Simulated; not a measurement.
**Re: stress in a strained cell**

Aim: deform Re (equal xx and yy strain of +3 %) and compute stress, forces and field gradients with LAPW, PAW and all-electron datasets made for the crystal.

Computed with an electronic-structure code (DFT LDA, scalar-relativistic, unless a step's input says otherwise).

**1. The system as given**

Symmetry: Fm-3m, No. 225, cubic system. The conventional cell has a = 3.950 Å, b = 3.950 Å, c = 3.950 Å, α = 90.00°, β = 90.00°, γ = 90.00°. Re (site symmetry m-3m) is surrounded by 12 Re at 2.79 Å.

Structure file:

```cif
data_structure
_symmetry_space_group_name_H-M 'Fm-3m'
_symmetry_Int_Tables_number 225
_cell_length_a 3.9500
_cell_length_b 3.9500
_cell_length_c 3.9500
_cell_angle_alpha 90.000
_cell_angle_beta 90.000
_cell_angle_gamma 90.000
_cell_volume 61.63
loop_
_atom_site_label
_atom_site_type_symbol
_atom_site_symmetry_multiplicity
_atom_site_Wyckoff_symbol
_atom_site_fract_x
_atom_site_fract_y
_atom_site_fract_z
_atom_site_occupancy
Re1 Re 4 a 0.00000 0.00000 0.00000 1
```

The file gives the conventional cell by its symmetry; the runs use the cell typed in the input.

**2. After the deformation**

Space group Fm-3m before, I4/mmm after.

**3. LAPW, all electrons**

Input file input.yaml:

```yaml
crystal:
  lattice:
    - [0.0, 2.03425, 1.975]
    - [2.03425, 0.0, 1.975]
    - [2.03425, 2.03425, 0.0]
  atoms:
    - { symbol: Re, position: [0.0, 0.0, 0.0] }
kpoints:
  mp_grid: { grid: [14, 14, 14] }
  band_path:
    path:
      - [0.0, 0.0, 0.0]
      - [0.0, 0.5, 0.5]
      - [0.25, 0.75, 0.5]
      - [0.0, 0.5, 0.0]
      - [0.0, 0.0, 0.0]
      - [0.5, 0.5, 0.0]
      - [0.3826125, 0.6173875, 0.0]
      - [-0.3826125, 0.3826125, 0.0]
      - [0.0, 0.0, 0.0]
    npoints: 5
scf:
  occupations: { method: fermi_dirac, width: 0.03 }
hamiltonian:
  xc: lda
  pseudopotentials: { kind: all_electron, lapw: { basis_error: 0.001 } }
output:
  forces: true
  stress: true
  eigenvalues: true
```

Started as:

```sh
> dft run input.yaml --threads 1 --pin off --max-ram 3072MiB --backend cpu --events-out ev --progress --plain --runs-dir out
```

Log, cut to the lines that bear on the results:

```text
LAPW: plane waves up to 8.213 Å⁻¹, error target 1.0e-3 eV per atom; small_component_spin mean_spin; Re in spheres of 1.418 Å, 39 of its electrons in bands, Dirac shells []
[...]
Pseudopotentials: kind: all_electron
Pseudopotential: Re, LAPW, valence charge 39, Koelling and Harmon's equation, gaussian nucleus
Functional definition: SPW92
[...]
Crystal: 1 atoms, lattice volume = 16.346 Å³
Basis set: ecut = 256.9794754531023 eV, 161 PW (Γ), FFT grids on a1, a2, −a2+a3, exchange–correlation at level 2
Bands: 24, of which v1, the nominal top of the filled ones, is band 20 counted from 1 (19 counted from 0)
Symmetry: 16 space group operations
Space group: I4/mmm (ITA 139), of the structure as read, at distance tolerance 2.5e-5 Å
k-points: 244 of 2744
[...]
SCF iter   1: F=—  HF=-453892.604521 eV  |F-HF|=—  |Δ(HF+E_count)|=         —  Δρ=2.88e-2  dr2=6.81e-2  ethr=1.73e-4  ⟨swp⟩=3.0  Hψ=37077  notcnv=0
[...]
the basis was enlarged: its passes take 266.1 KiB over the memory plan, 1 of 1 planned eigensolver slots
[...]
SCF iter   9: F=-453892.366928 eV  HF=-453892.366928 eV  |F-HF|=1.28e-9  |Δ(HF+E_count)|=   4.13e-8  Δρ=9.74e-6  dr2=1.03e-8  ethr=2.88e-10  ⟨swp⟩=2.0  Hψ=17074  notcnv=0
[...]
NSCF: frozen V_eff on 41 k-points
SCF converged after 9 iterations
Free energy (F): -453892.366928 eV
[...]
E sigma→0 (E₀):  -453892.364974 eV
Entropy (-TS):   -0.003908 eV (-3.908 meV/atom)
Fermi energy:    27.216515 eV
[...]
--- Forces (eV/Å), atoms counted from 1 ---
  atom   1  Re     0.00000000    -0.00000000     0.00000000
[...]
--- Stress (GPa, compression-positive) ---
      -40.017796       0.000000      -0.000000
        0.000000     -40.017796      -0.000000
       -0.000000      -0.000000     -35.600703
  P = ⅓ Tr σ = -38.5454 GPa (-385.454 kbar)
--- Band table (eV; the first three rows and the last of 244) ---
  k-point 0: bands = ["-222.2880", "-222.2792", "-222.2678", "-222.2678", "-222.2668", "-52.8735", "-14.2534", "-14.2534", "-14.2471", "-10.1130", "-10.1090", "-10.1090", "-10.0955", "-10.0843", "-10.0843", "-10.0793", "17.8340", "25.4501", "25.4501", "25.8236", "28.0272", "28.5162", [...]
[...]
```

It took 38 s on 1 thread of Arm Neoverse V1, shared host; peak memory 0.46 GiB.

This run gives: pressure -38.55 GPa; no gap.

**4. Frozen-core PAW**

Input file input.yaml:

```yaml
crystal:
  lattice:
    - [0.0, 2.03425, 1.975]
    - [2.03425, 0.0, 1.975]
    - [2.03425, 2.03425, 0.0]
  atoms:
    - { symbol: Re, position: [0.0, 0.0, 0.0] }
kpoints:
  mp_grid: { grid: [14, 14, 14] }
scf:
  occupations: { method: fermi_dirac, width: 0.03 }
hamiltonian:
  xc: lda
  pseudopotentials: { kind: paw }
output:
  forces: true
  stress: true
  eigenvalues: true
  efg: { contact_densities: true }
```

Started as:

```sh
> dft run input.yaml --threads 1 --pin off --max-ram 3072MiB --backend cpu --events-out ev --progress --plain --runs-dir out
```

Log, cut to the lines that bear on the results:

```text
Re: output.efg is read without spin–orbit coupling, which moves field gradients at and beside such atoms by some per cent and up to a factor of two; PAW files take it under magnetization.noncollinear and magnetization.spin_orbit
[...]
Pseudopotentials: kind: paw
Pseudopotential: Re, paw, valence charge 15, recommended cutoff 420 eV (normal)
[... 1 set-up line as earlier in the session ...]
[...]
Crystal: 1 atoms, lattice volume = 16.346 Å³
Basis set: ecut = 420 eV, 331 PW (Γ)
Bands: 12, of which v1, the nominal top of the filled ones, is band 8 counted from 1 (7 counted from 0)
[... 2 set-up lines as earlier in the session ...]
k-points: 244 of 2744
[...]
SCF iter   1: F=—  HF=-10607.303249 eV  |F-HF|=—  |Δ(HF+E_count)|=         —  Δρ=8.32e-3  dr2=5.00e-3  ethr=1.77e-3  ⟨swp⟩=5.3  Hψ=16061  notcnv=0
[...]
SCF converged after 6 iterations
Free energy (F): -10607.302431 eV
[...]
E sigma→0 (E₀):  -10607.300477 eV
Entropy (-TS):   -0.003907 eV (-3.907 meV/atom)
Fermi energy:    21.071872 eV
[...]
--- Forces (eV/Å), atoms counted from 1 ---
  atom   1  Re     0.00000000    -0.00000000     0.00000000
[...]
--- Stress (GPa, compression-positive) ---
      -40.137178       0.000000      -0.000000
        0.000000     -40.137178      -0.000000
       -0.000000      -0.000000     -35.716162
  P = ⅓ Tr σ = -38.6635 GPa (-386.635 kbar)
--- PAW observables at the nuclei: V_zz in 10²¹ V/m², potentials from the cell's mean, atoms counted from 1 ---
  atom   1  Re V_zz =    +2.591784   η = 0.0000   by run symmetry: allowed
            electrostatic potential = -15140.483524 V   contact ρ = 9507393.038038 e/Å³
--- Band table (eV; the first three rows and the last of 244) ---
  k-point 0: bands = ["-59.0226", "-20.4023", "-20.4023", "-20.3961", "11.6944", "19.3059", "19.3059", "19.6795", "21.8820", "22.3707", "34.2112", "38.8721"]
[...]
```

Run time: 4.4 s. Hardware: 1 thread of Arm Neoverse V1, shared host; peak memory 0.35 GiB.

Result: pressure -38.66 GPa; no gap; Vzz Re 2.59 (η = 0.00) (10²¹ V/m²).

**5. Datasets made for this crystal**

input.yaml, as its differences from that of step 4:

```diff
@@ -13,3 +13,3 @@
   xc: lda
-  pseudopotentials: { kind: paw }
+  pseudopotentials: { kind: all_electron, datasets: crystal }
 output:
```

Started as:

```sh
> dft run input.yaml --threads 1 --pin off --max-ram 3072MiB --backend cpu --events-out ev --progress --plain --runs-dir out
```

Log, cut to the lines that bear on the results:

```text
[...]
Re: output.efg is read without spin–orbit coupling, which moves field gradients at and beside such atoms by some per cent and up to a factor of two; PAW files take it under magnetization.noncollinear and magnetization.spin_orbit
[...]
[... 1 set-up line as earlier in the session ...]
Pseudopotential: Re, paw, valence charge 29, recommended cutoff 260 eV (normal), Koelling and Harmon's equation, gaussian nucleus
[... 1 set-up line as earlier in the session ...]
[...]
Crystal: 1 atoms, lattice volume = 16.346 Å³
Basis set: ecut = 260 eV, 169 PW (Γ)
Bands: 12, of which v1, the nominal top of the filled ones, is band 8 counted from 1 (7 counted from 0)
[... 2 set-up lines as earlier in the session ...]
k-points: 244 of 2744
[...]
Fermi energy:    27.216560 eV
[...]
  The terms above E_closure are by the made datasets' own strengths, without shells solved beside the bands.
--- Forces (eV/Å), atoms counted from 1 ---
  atom   1  Re     0.00000000     0.00000000    -0.00000000
[...]
--- Stress (GPa, compression-positive) ---
      -40.019533       0.000000      -0.000000
        0.000000     -40.019533      -0.000000
       -0.000000      -0.000000     -35.603661
  P = ⅓ Tr σ = -38.5476 GPa (-385.476 kbar)
  It holds what live shells' own plane waves past their cutoff add
--- PAW observables at the nuclei: V_zz in 10²¹ V/m², potentials from the cell's mean, atoms counted from 1 ---
  atom   1  Re V_zz =    +2.581760   η = 0.0000   by run symmetry: allowed
            electrostatic potential = -15134.338493 V   contact ρ = 9502173.268055 e/Å³
--- Band table (eV; the first three rows and the last of 244) ---
  k-point 0: bands = ["-52.8735", "-14.2534", "-14.2534", "-14.2469", "17.8340", "25.4500", "25.4500", "25.8236", "28.0272", "28.5164"]
[...]
```

Wall time 28 s (1 thread of Arm Neoverse V1, shared host); peak memory 0.66 GiB.

Read from it: pressure -38.55 GPa; no gap; Vzz Re 2.58 (η = 0.00) (10²¹ V/m²).

**6. Stress and forces compared**

Stress (GPa, compression positive):

| method | xx | yy | zz | yz | xz | xy |
| --- | --- | --- | --- | --- | --- | --- |
| LAPW | -40.02 | -40.02 | -35.60 | 0.00 | 0.00 | 0.00 |
| PAW | -40.14 | -40.14 | -35.72 | 0.00 | 0.00 | 0.00 |
| crystal datasets | -40.02 | -40.02 | -35.60 | 0.00 | 0.00 | 0.00 |

| method | pressure (GPa) | Vzz Re (10²¹ V/m²) | SCF cycles, all passes |
| --- | --- | --- | --- |
| LAPW | -38.55 | – | 9 |
| PAW | -38.66 | 2.59 | 6 |
| crystal datasets | -38.55 | 2.58 | 7 |

**7. Summary of results**

| quantity | value |
| --- | --- |
| pressure | LAPW -38.55, PAW -38.66, crystal datasets -38.55 GPa |
| largest shear or deviatoric stress (LAPW) | 2.94 GPa |

In words: The largest part of the stress beyond the pressure is 2.94 GPa in size, in the zz component. No run of the undeformed cell stands beside it, so the pressure holds what the given cell had before the change. PAW: stress within 0.12 GPa of LAPW. Crystal datasets: stress within 0.01 GPa of LAPW. Spin-orbit coupling is left out, though the cell holds Re; in elements this heavy it can shift bands and gaps by tenths of an eV.
